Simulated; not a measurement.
# C₂H₃ClOSi: one molecule under many settings

How do the results and run time of C₂H₃ClOSi respond when the settings are drawn wide?

Method: the settings change from run to run; program: unnamed code, Gaussian basis.

## Step 1: The molecule

The geometry comes from an earlier relaxation with PBE0-D4 in a triple-zeta def2 set; it is a stationary point, not always the lowest conformer.

SMILES `OC1=C[SiH]1Cl`, 8 atoms, charge 0, spin multiplicity 1.

Atoms are counted from 1 here; the program's logs count them from 0.

Bond lengths: O1–C2 1.328 Å, O1–H6 0.966 Å, C2–C3 1.346 Å, C2–Si4 1.787 Å, C3–Si4 1.789 Å, C3–H7 1.083 Å, Si4–Cl5 2.051 Å, Si4–H8 1.476 Å. Angles: C2–O1–H6 109.5°, O1–C2–C3 138.3°, O1–C2–Si4 153.7°, C3–C2–Si4 68.0°, C2–C3–Si4 67.8°, C2–C3–H7 136.8°, Si4–C3–H7 155.4°, C2–Si4–C3 44.2°, C2–Si4–Cl5 122.7°, C2–Si4–H8 124.9°, C3–Si4–Cl5 122.8°, C3–Si4–H8 125.1°, Cl5–Si4–H8 105.9°.

## Step 2: PBE0/6-31++G**

This run has atoms shaken by 0.15 Å.

in.yaml

```yaml
crystal:
  periodic: [false, false, false]
  atoms:
    - {symbol: O, position_ang: [1.609850, 0.537939, 0.820172]}
    - {symbol: C, position_ang: [0.656601, 0.400432, 0.279123]}
    - {symbol: C, position_ang: [-0.698393, 0.373765, 0.641383]}
    - {symbol: Si, position_ang: [-0.418313, -0.186206, -1.228460]}
    - {symbol: Cl, position_ang: [-0.265330, -2.132669, -1.850381]}
    - {symbol: H, position_ang: [2.008470, 1.036380, 1.928443]}
    - {symbol: H, position_ang: [-1.209676, 0.110242, 1.460138]}
    - {symbol: H, position_ang: [-0.421186, 0.319200, -2.232178]}
basis:
  gaussian: {orbitals: "6-31++G**"}
hamiltonian: {xc: {name: PBE0}}
output: {forces: true}
```

Started as:

```
$ dft run in.yaml --threads 2 --pin off --events-out ev --progress --plain --max-ram 4352MiB
```

The program printed, shortened:

```text
Functional definition: PBE0
  name "PBE0"
  cite "Adamo & Barone, J. Chem. Phys. 110, 6158 (1999) doi:10.1063/1.478522"
  cite "Perdew, Burke & Ernzerhof, Phys. Rev. Lett. 77, 3865 (1996) doi:10.1103/PhysRevLett.77.3865"
  parent pbe
[...]
1058 factors; integrals over basis functions are off by at most 9.7e-4 eV
[...]
mean field -24550.50870959 eV, -902.2145541450 hartree, gradient 3.1e-5 eV, S^2 0.000000; 0 other end points of the search recorded, 0 dependent functions left out
[...]
reference -24550.50877342 eV, -902.2145564907 hartree; 27, 27 occupied and 94, 94 virtual orbitals, 1058 factors
Total energy: -24550.50877342 eV, -902.2145564907 hartree
Atom 0 at     1.609850     0.537939     0.820172 Å, force    20.468834     4.071157    10.666873 eV/Å
Atom 1 at     0.656601     0.400432     0.279123 Å, force   -19.070130    -2.386448    -6.765262 eV/Å
Atom 2 at    -0.698393     0.373765     0.641383 Å, force     3.115295    -0.200814    -7.136648 eV/Å
Atom 3 at    -0.418313    -0.186206    -1.228460 Å, force     0.761102    -5.792382    16.784812 eV/Å
Atom 4 at    -0.265330    -2.132669    -1.850381 Å, force    -0.017087    -0.695405     0.050583 eV/Å
Atom 5 at     2.008470     1.036380     1.928443 Å, force    -2.672513    -1.964389    -3.461624 eV/Å
Atom 6 at    -1.209676     0.110242     1.460138 Å, force    -2.103725    -0.537644     3.281585 eV/Å
Atom 7 at    -0.421186     0.319200    -2.232178 Å, force    -0.481775     7.505925   -13.420319 eV/Å
Dipole moment:     0.245872     0.388699     0.395876 e Å
```

It took 3.3 s on 2 threads of Arm Neoverse V1, shared host.

Largest force 23.438 eV/Å, dipole 2.91 D.

## Step 3: B97/def2-TZVPD

Set apart from the defaults: charge +1, multiplicity 2, atoms shaken by 0.15 Å, high accuracy.

in.yaml

```yaml
crystal:
  periodic: [false, false, false]
  atoms:
    - {symbol: O, position_ang: [1.963899, 0.891759, 0.812410]}
    - {symbol: C, position_ang: [0.549646, 0.424609, 0.272386]}
    - {symbol: C, position_ang: [-0.555884, 0.134064, 0.616260]}
    - {symbol: Si, position_ang: [-0.442210, -0.379522, -0.987065]}
    - {symbol: Cl, position_ang: [-0.216096, -2.207685, -1.924633]}
    - {symbol: H, position_ang: [1.514125, 0.586814, 1.628344]}
    - {symbol: H, position_ang: [-1.314136, 0.070272, 1.306011]}
    - {symbol: H, position_ang: [-0.747970, 0.626565, -2.373268]}
basis:
  gaussian: {orbitals: def2-TZVPD}
total_charge: 1
magnetization: {spin_polarized: true, initial_magnetization: 1}
hamiltonian: {xc: {name: B97}}
accuracy: high
```

Launched as before.

The program printed, shortened:

```text
Functional definition: B97
  name "B97"
  cite "Becke, J. Chem. Phys. 107, 8554 (1997) doi:10.1063/1.475007"
[...]
      + integral(e_c_pw_opposite_spin*poly(b97_u_opposite, cos0, cos1, cos2))
3657 factors; integrals over basis functions are off by at most 4.0e-9 eV
[...]
mean field -24555.35856892 eV, -902.3927831882 hartree, gradient 5.8e-8 eV, S^2 0.755273; 2 other end points of the search recorded, 0 dependent functions left out
reference -24555.35857307 eV, -902.3927833403 hartree; 27, 26 occupied and 203, 204 virtual orbitals, 3657 factors
Total energy: -24555.35857307 eV, -902.3927833403 hartree
```

Wall time 2.1 min (2 threads of Arm Neoverse V1, shared host); peak memory 2.2 GiB.

⟨S²⟩ 0.755.

## Step 4: revPBE/6-31G

Options: charge +1, multiplicity 2, a point charge of 0.50 e beside it, D4 dispersion.

in.yaml

```yaml
crystal:
  periodic: [false, false, false]
  atoms:
    - {symbol: O, position_ang: [1.676859, 0.700026, 0.833801]}
    - {symbol: C, position_ang: [0.546615, 0.285225, 0.272625]}
    - {symbol: C, position_ang: [-0.729570, 0.054863, 0.634099]}
    - {symbol: Si, position_ang: [-0.434978, -0.326512, -1.089269]}
    - {symbol: Cl, position_ang: [-0.281151, -2.246925, -1.792344]}
    - {symbol: H, position_ang: [1.528771, 0.866698, 1.774198]}
    - {symbol: H, position_ang: [-1.317649, 0.122411, 1.541364]}
    - {symbol: H, position_ang: [-0.896696, 0.487214, -2.230275]}
basis:
  gaussian: {orbitals: 6-31G, point_charges: [{charge: 0.50, position_ang: [6.058, 0.958, 0.757]}]}
total_charge: 1
magnetization: {spin_polarized: true, initial_magnetization: 1}
hamiltonian: {xc: {name: revPBE}, dispersion: d4}
output: {forces: true}
```

Same command.

The program printed, shortened:

```text
Functional definition: revPBE
  name "revPBE"
  cite "Zhang & Yang, Phys. Rev. Lett. 80, 890 (1998) doi:10.1103/PhysRevLett.80.890"
  cite "Perdew, Burke & Ernzerhof, Phys. Rev. Lett. 77, 3865 (1996) doi:10.1103/PhysRevLett.77.3865"
[...]
705 factors; integrals over basis functions are off by at most 2.6e-4 eV
[...]
mean field -24549.36915864 eV, -902.1726764198 hartree, gradient 2.5e-6 eV, S^2 0.753659; 7 other end points of the search recorded, 0 dependent functions left out
[...]
reference -24549.36919789 eV, -902.1726778623 hartree; 27, 26 occupied and 32, 33 virtual orbitals, 705 factors
Total energy: -24549.87156039 eV, -902.1911393436 hartree
Atom 0 at     1.676859     0.700026     0.833801 Å, force     0.153551    -0.370147    -1.184830 eV/Å
Atom 1 at     0.546615     0.285225     0.272625 Å, force     3.558620     0.633518     0.520442 eV/Å
Atom 2 at    -0.729570     0.054863     0.634099 Å, force    -2.870321     0.582305     2.827881 eV/Å
Atom 3 at    -0.434978    -0.326512    -1.089269 Å, force    -0.934430     0.289447    -3.363546 eV/Å
Atom 4 at    -0.281151    -2.246925    -1.792344 Å, force     0.118997    -2.096556    -0.527015 eV/Å
Atom 5 at     1.528771     0.866698     1.774198 Å, force     0.143120     0.826682     1.723140 eV/Å
Atom 6 at    -1.317649     0.122411     1.541364 Å, force    -0.239757    -0.461673     0.277320 eV/Å
Atom 7 at    -0.896696     0.487214    -2.230275 Å, force    -0.085149     0.581592    -0.261137 eV/Å
Dipole moment:    -0.237424     0.761890     0.830327 e Å
```

Run time: 6.5 s. Hardware: 2 threads of Arm Neoverse V1, shared host.

Largest force 4.071 eV/Å, ⟨S²⟩ 0.754.

## Step 5: wB97/pcseg-2

This run has relativity set to scalar.

Changes to in.yaml since step 4:

```diff
@@ -12,6 +12,3 @@
 basis:
-  gaussian: {orbitals: 6-31G, point_charges: [{charge: 0.50, position_ang: [6.058, 0.958, 0.757]}]}
-total_charge: 1
-magnetization: {spin_polarized: true, initial_magnetization: 1}
-hamiltonian: {xc: {name: revPBE}, dispersion: d4}
-output: {forces: true}
+  gaussian: {orbitals: pcseg-2}
+hamiltonian: {xc: {name: wB97}, pseudopotentials: {relativity: scalar}}
```

Same command.

The program printed, shortened:

```text
Functional definition: wB97
  name "wB97"
  cite "Chai & Head-Gordon, J. Chem. Phys. 128, 084106 (2008) doi:10.1063/1.2834918"
  cite "Becke, J. Chem. Phys. 107, 8554 (1997) doi:10.1063/1.475007"
[...]
  # The coefficients of nought are those of the uniform gas.
[...]
      + integral(e_c_pw_opposite_spin*poly(b97_u_opposite, 1, cos1, cos2, cos3, cos4))
1158 factors; their error is unknown
319 factors; integrals over basis functions are off by at most 1.4e-4 eV
[...]
mean field -24622.76212880 eV, -904.8698183259 hartree, gradient 1.4e-5 eV, S^2 0.000000; 0 other end points of the search recorded, 0 dependent functions left out
reference -24622.76211709 eV, -904.8698178956 hartree; 27, 27 occupied and 173, 173 virtual orbitals, 1158 factors
Total energy: -24622.76211709 eV, -904.8698178956 hartree
Relativity: scalar
```

It took 8 s on 2 threads of Arm Neoverse V1, shared host; peak memory 0.35 GiB.

## Step 6: wPBEh/def2-TZVPD

This run has charge +1, multiplicity 2.

Changes to in.yaml since step 5:

```diff
@@ -12,3 +12,6 @@
 basis:
-  gaussian: {orbitals: pcseg-2}
-hamiltonian: {xc: {name: wB97}, pseudopotentials: {relativity: scalar}}
+  gaussian: {orbitals: def2-TZVPD}
+total_charge: 1
+magnetization: {spin_polarized: true, initial_magnetization: 1}
+hamiltonian: {xc: {name: wPBEh}}
+output: {forces: true}
```

Same command.

The program printed, shortened:

```text
Functional definition: wPBEh
  name "wPBEh"
  cite "Heyd, Scuseria & Ernzerhof, J. Chem. Phys. 118, 8207 (2003) doi:10.1063/1.1564060"
  cite "Krukau, Vydrov, Izmaylov & Scuseria, J. Chem. Phys. 125, 224106 (2006) doi:10.1063/1.2404663"
  cite "Heyd & Scuseria, J. Chem. Phys. 120, 7274 (2004) doi:10.1063/1.1668634"
  cite "Ernzerhof & Perdew, J. Chem. Phys. 109, 3313 (1998) doi:10.1063/1.476928"
  cite "Perdew, Burke & Ernzerhof, Phys. Rev. Lett. 77, 3865 (1996) doi:10.1103/PhysRevLett.77.3865"
  parent pbe
[...]
1289 factors; their error is unknown
135 factors; integrals over basis functions are off by at most 7.2e-6 eV
[...]
mean field -24551.42326742 eV, -902.2481635252 hartree, gradient 8.3e-7 eV, S^2 0.757897; 6 other end points of the search recorded, 0 dependent functions left out
[...]
reference -24551.42332511 eV, -902.2481656453 hartree; 27, 26 occupied and 203, 204 virtual orbitals, 1289 factors
Total energy: -24551.42332511 eV, -902.2481656453 hartree
Atom 0 at     1.676859     0.700026     0.833801 Å, force    -2.180457    -0.921649    -1.107954 eV/Å
Atom 1 at     0.546615     0.285225     0.272625 Å, force     5.098398     1.338058     0.125785 eV/Å
Atom 2 at    -0.729570     0.054863     0.634099 Å, force    -2.806055    -0.185108     2.115509 eV/Å
Atom 3 at    -0.434978    -0.326512    -1.089269 Å, force    -0.221701    -1.632945    -2.897125 eV/Å
Atom 4 at    -0.281151    -2.246925    -1.792344 Å, force     0.010633     0.774707     0.673723 eV/Å
Atom 5 at     1.528771     0.866698     1.774198 Å, force     0.166457     0.286074     0.635584 eV/Å
Atom 6 at    -1.317649     0.122411     1.541364 Å, force    -0.057131    -0.022664     0.136526 eV/Å
Atom 7 at    -0.896696     0.487214    -2.230275 Å, force    -0.010144     0.363527     0.317953 eV/Å
Dipole moment:    -0.100825     0.764135     0.912185 e Å
```

It took 59 s on 2 threads of Arm Neoverse V1, shared host; peak memory 1.1 GiB.

Largest force 5.273 eV/Å, ⟨S²⟩ 0.758.

## Step 7: PBEsol/def2-mTZVPP

This run has D4 dispersion, high accuracy, the search for lower states set to off.

Changes to in.yaml since step 6:

```diff
@@ -12,6 +12,5 @@
 basis:
-  gaussian: {orbitals: def2-TZVPD}
-total_charge: 1
-magnetization: {spin_polarized: true, initial_magnetization: 1}
-hamiltonian: {xc: {name: wPBEh}}
-output: {forces: true}
+  gaussian: {orbitals: def2-mTZVPP}
+hamiltonian: {xc: {name: PBEsol}, dispersion: d4}
+accuracy: high
+scf: {lower_state_search: off}
```

The command is unchanged.

The program printed, shortened:

```text
Functional definition: PBEsol
  name "PBEsol"
  cite "Perdew et al., Phys. Rev. Lett. 100, 136406 (2008) doi:10.1103/PhysRevLett.100.136406"
  cite "Perdew, Burke & Ernzerhof, Phys. Rev. Lett. 77, 3865 (1996) doi:10.1103/PhysRevLett.77.3865"
  parent pbesol
[...]
2560 factors; integrals over basis functions are off by at most 2.0e-8 eV
[...]
mean field -24508.70103281 eV, -900.6781503615 hartree, gradient 4.8e-8 eV, S^2 0.000000; 0 other end points of the search recorded, 0 dependent functions left out
reference -24508.70103618 eV, -900.6781504852 hartree; 27, 27 occupied and 104, 104 virtual orbitals, 2560 factors
Total energy: -24508.76638574 eV, -900.6805520373 hartree
Checks for a lower state left out: stability, starts, cluster_reference, orbital_swaps, neighbouring_geometries, increment
```

Wall time 4.3 s (2 threads of Arm Neoverse V1, shared host); peak memory 0.32 GiB.

## Step 8: B97M-V/def2-TZVP

Options: a grid of angular degree 47.

Changes to in.yaml since step 7:

```diff
@@ -12,5 +12,4 @@
 basis:
-  gaussian: {orbitals: def2-mTZVPP}
-hamiltonian: {xc: {name: PBEsol}, dispersion: d4}
-accuracy: high
-scf: {lower_state_search: off}
+  gaussian: {orbitals: def2-TZVP, final_grid: {core_spheres: 20, valence_spheres: 16, degree: 47}}
+hamiltonian: {xc: {name: B97M-V}}
+output: {forces: true}
```

The command is unchanged.

The program printed, shortened:

```text
Functional definition: B97M-V
  name "B97M-V"
  cite "Mardirossian & Head-Gordon, J. Chem. Phys. 142, 074111 (2015) doi:10.1063/1.4907719"
  cite "Becke, J. Chem. Phys. 107, 8554 (1997) doi:10.1063/1.475007"
  cite "Vydrov & Van Voorhis, J. Chem. Phys. 133, 244103 (2010) doi:10.1063/1.3521275"
  # Of w^i u^j: cxij and so on, Table III.
[...]
  gx(w, u) = cx00 + cx01*u + cx02*u^2 + (cx10 + cx11*u)*w
  gss(w, u) = css00 + css02*u^2 + css10*w + (css32*w^3 + css42*w^4)*u^2
  gos(w, u) = cos00 + cos01*u + cos03*u^3 + cos10*w + cos32*w^3*u^2
[...]
      + integral(e_c_pw_mod_opposite_spin*gos(b97_w_opposite, b97_u_opposite)) + vv10(b, c)
1151 factors; their error is unknown
[...]
mean field -24566.23801550 eV, -902.7925954754 hartree, gradient 4.6e-5 eV, S^2 0.000000; 0 other end points of the search recorded, 0 dependent functions left out
[...]
reference -24566.23807187 eV, -902.7925975471 hartree; 27, 27 occupied and 158, 158 virtual orbitals, 1151 factors
Total energy: -24566.23807187 eV, -902.7925975471 hartree
Atom 0 at     1.676859     0.700026     0.833801 Å, force     0.129799     0.040515     0.058909 eV/Å
Atom 1 at     0.546615     0.285225     0.272625 Å, force    -0.223682    -0.079570    -0.140352 eV/Å
Atom 2 at    -0.729570     0.054863     0.634099 Å, force    -0.016020    -0.022245    -0.086142 eV/Å
Atom 3 at    -0.434978    -0.326512    -1.089269 Å, force     0.057723     0.034527     0.236742 eV/Å
Atom 4 at    -0.281151    -2.246925    -1.792344 Å, force    -0.012075     0.078214     0.014006 eV/Å
Atom 5 at     1.528771     0.866698     1.774198 Å, force    -0.030581    -0.011088    -0.024724 eV/Å
Atom 6 at    -1.317649     0.122411     1.541364 Å, force     0.079869    -0.005074    -0.092001 eV/Å
Atom 7 at    -0.896696     0.487214    -2.230275 Å, force     0.014967    -0.035278     0.033563 eV/Å
Dipole moment:    -0.072859     0.262182     0.439678 e Å
```

Wall time 10 s (2 threads of Arm Neoverse V1, shared host); peak memory 0.25 GiB.

Largest force 0.276 eV/Å, dipole 2.48 D.

## Step 9: wB97X/pcseg-2

This run has unrestricted orbitals.

Changes to in.yaml since step 8:

```diff
@@ -12,4 +12,4 @@
 basis:
-  gaussian: {orbitals: def2-TZVP, final_grid: {core_spheres: 20, valence_spheres: 16, degree: 47}}
-hamiltonian: {xc: {name: B97M-V}}
-output: {forces: true}
+  gaussian: {orbitals: pcseg-2}
+magnetization: {spin_polarized: true, initial_magnetization: 0}
+hamiltonian: {xc: {name: wB97X}}
```

Same command.

The program printed, shortened:

```text
Functional definition: wB97X
  name "wB97X"
  cite "Chai & Head-Gordon, J. Chem. Phys. 128, 084106 (2008) doi:10.1063/1.2834918"
  cite "Becke, J. Chem. Phys. 107, 8554 (1997) doi:10.1063/1.475007"
[...]
  # The coefficients of nought are those of the uniform gas.
[...]
      + exact_x_lr(omega)
[...]
      + integral(e_c_pw_opposite_spin*poly(b97_u_opposite, 1, cos1, cos2, cos3, cos4))
1158 factors; their error is unknown
247 factors; integrals over basis functions are off by at most 4.8e-5 eV
[...]
mean field -24570.99181400 eV, -902.9672943480 hartree, gradient 5.9e-5 eV, S^2 0.000000; 0 other end points of the search recorded, 0 dependent functions left out
reference -24570.99177711 eV, -902.9672929923 hartree; 27, 27 occupied and 173, 173 virtual orbitals, 1158 factors
Total energy: -24570.99177711 eV, -902.9672929923 hartree
```

Wall time 17 s (2 threads of Arm Neoverse V1, shared host); peak memory 0.75 GiB.

⟨S²⟩ 0.000.

## Step 10: SVWN5/cc-pVDZ

This run has unrestricted orbitals, the search for lower states set to light.

Changes to in.yaml since step 9:

```diff
@@ -12,4 +12,6 @@
 basis:
-  gaussian: {orbitals: pcseg-2}
+  gaussian: {orbitals: cc-pVDZ}
 magnetization: {spin_polarized: true, initial_magnetization: 0}
-hamiltonian: {xc: {name: wB97X}}
+hamiltonian: {xc: {name: SVWN5}}
+scf: {lower_state_search: light}
+output: {forces: true}
```

Same command.

The program printed, shortened:

```text
Functional definition: SVWN5
  name "SVWN5"
  cite "Dirac, Proc. Camb. Phil. Soc. 26, 376 (1930) doi:10.1017/S0305004100016108"
  cite "Slater, Phys. Rev. 81, 385 (1951) doi:10.1103/PhysRev.81.385"
  cite "Vosko, Wilk & Nusair, Can. J. Phys. 58, 1200 (1980) doi:10.1139/p80-159"
[...]
1171 factors; their error is unknown
[...]
mean field -24463.83749044 eV, -899.0294455890 hartree, gradient 3.1e-5 eV, S^2 0.000000; 0 other end points of the search recorded, 0 dependent functions left out
[...]
reference -24463.83752079 eV, -899.0294467044 hartree; 27, 27 occupied and 66, 66 virtual orbitals, 1171 factors
Total energy: -24463.83752079 eV, -899.0294467044 hartree
Atom 0 at     1.676859     0.700026     0.833801 Å, force     0.201460    -0.172592    -1.043434 eV/Å
Atom 1 at     0.546615     0.285225     0.272625 Å, force     0.876901     0.346060     0.540201 eV/Å
Atom 2 at    -0.729570     0.054863     0.634099 Å, force    -0.163626    -0.005842     0.142229 eV/Å
Atom 3 at    -0.434978    -0.326512    -1.089269 Å, force    -0.138260    -0.025641    -0.538274 eV/Å
Atom 4 at    -0.281151    -2.246925    -1.792344 Å, force     0.046215    -0.560266    -0.174392 eV/Å
Atom 5 at     1.528771     0.866698     1.774198 Å, force    -0.242766     0.123509     0.868963 eV/Å
Atom 6 at    -1.317649     0.122411     1.541364 Å, force    -0.424838     0.027754     0.566534 eV/Å
Atom 7 at    -0.896696     0.487214    -2.230275 Å, force    -0.155085     0.267017    -0.361827 eV/Å
Dipole moment:    -0.030037     0.320678     0.477032 e Å
```

It took 1.4 s on 2 threads of Arm Neoverse V1, shared host.

Largest force 1.087 eV/Å, dipole 2.76 D, ⟨S²⟩ 0.000.

## Step 11: The runs in one table

```csv
level,charge,multiplicity,geometry,functions,energy (eV),time
PBE0/6-31++G**,0,1,shaken,121,-24550.509,3.3 s
B97/def2-TZVPD,1,2,shaken,230,-24555.359,2.1 min
revPBE/6-31G,1,2,"relaxed, point charge",59,-24549.872,6.5 s
wB97/pcseg-2,0,1,relaxed,200,-24622.762,8 s
wPBEh/def2-TZVPD,1,2,relaxed,230,-24551.423,59 s
PBEsol/def2-mTZVPP,0,1,relaxed,131,-24508.766,4.3 s
B97M-V/def2-TZVP,0,1,relaxed,185,-24566.238,10 s
wB97X/pcseg-2,0,1,relaxed,200,-24570.992,17 s
SVWN5/cc-pVDZ,0,1,relaxed,93,-24463.838,1.4 s
```

## Step 12: Summary of results

| quantity | value |
| --- | --- |
| runs | 9 |
| quickest | SVWN5/cc-pVDZ, 1.4 s |
| slowest | B97/def2-TZVPD, 2.1 min |
| spread of total energies, same state and geometry | 158.9 eV |
| dipole, same state and geometry | 2.48 to 2.76 D |

In words: B97/def2-TZVPD took 88 times as long as SVWN5/cc-pVDZ. The jobs differ in tasks and options as well as level. The totals spread over 159 eV; they can't be compared across methods or bases. Some of these runs are scalar-relativistic and others not, which shifts the totals of all-electron atoms past neon by eV; core potentials, where a basis has them, take the core out of the total altogether. At the PBE0-D4/def2-TZVP geometry and in the same state, runs without warnings or point charges leave forces up to 1.09 eV/Å (SVWN5/cc-pVDZ), against 23.4 eV/Å where the atoms were moved.
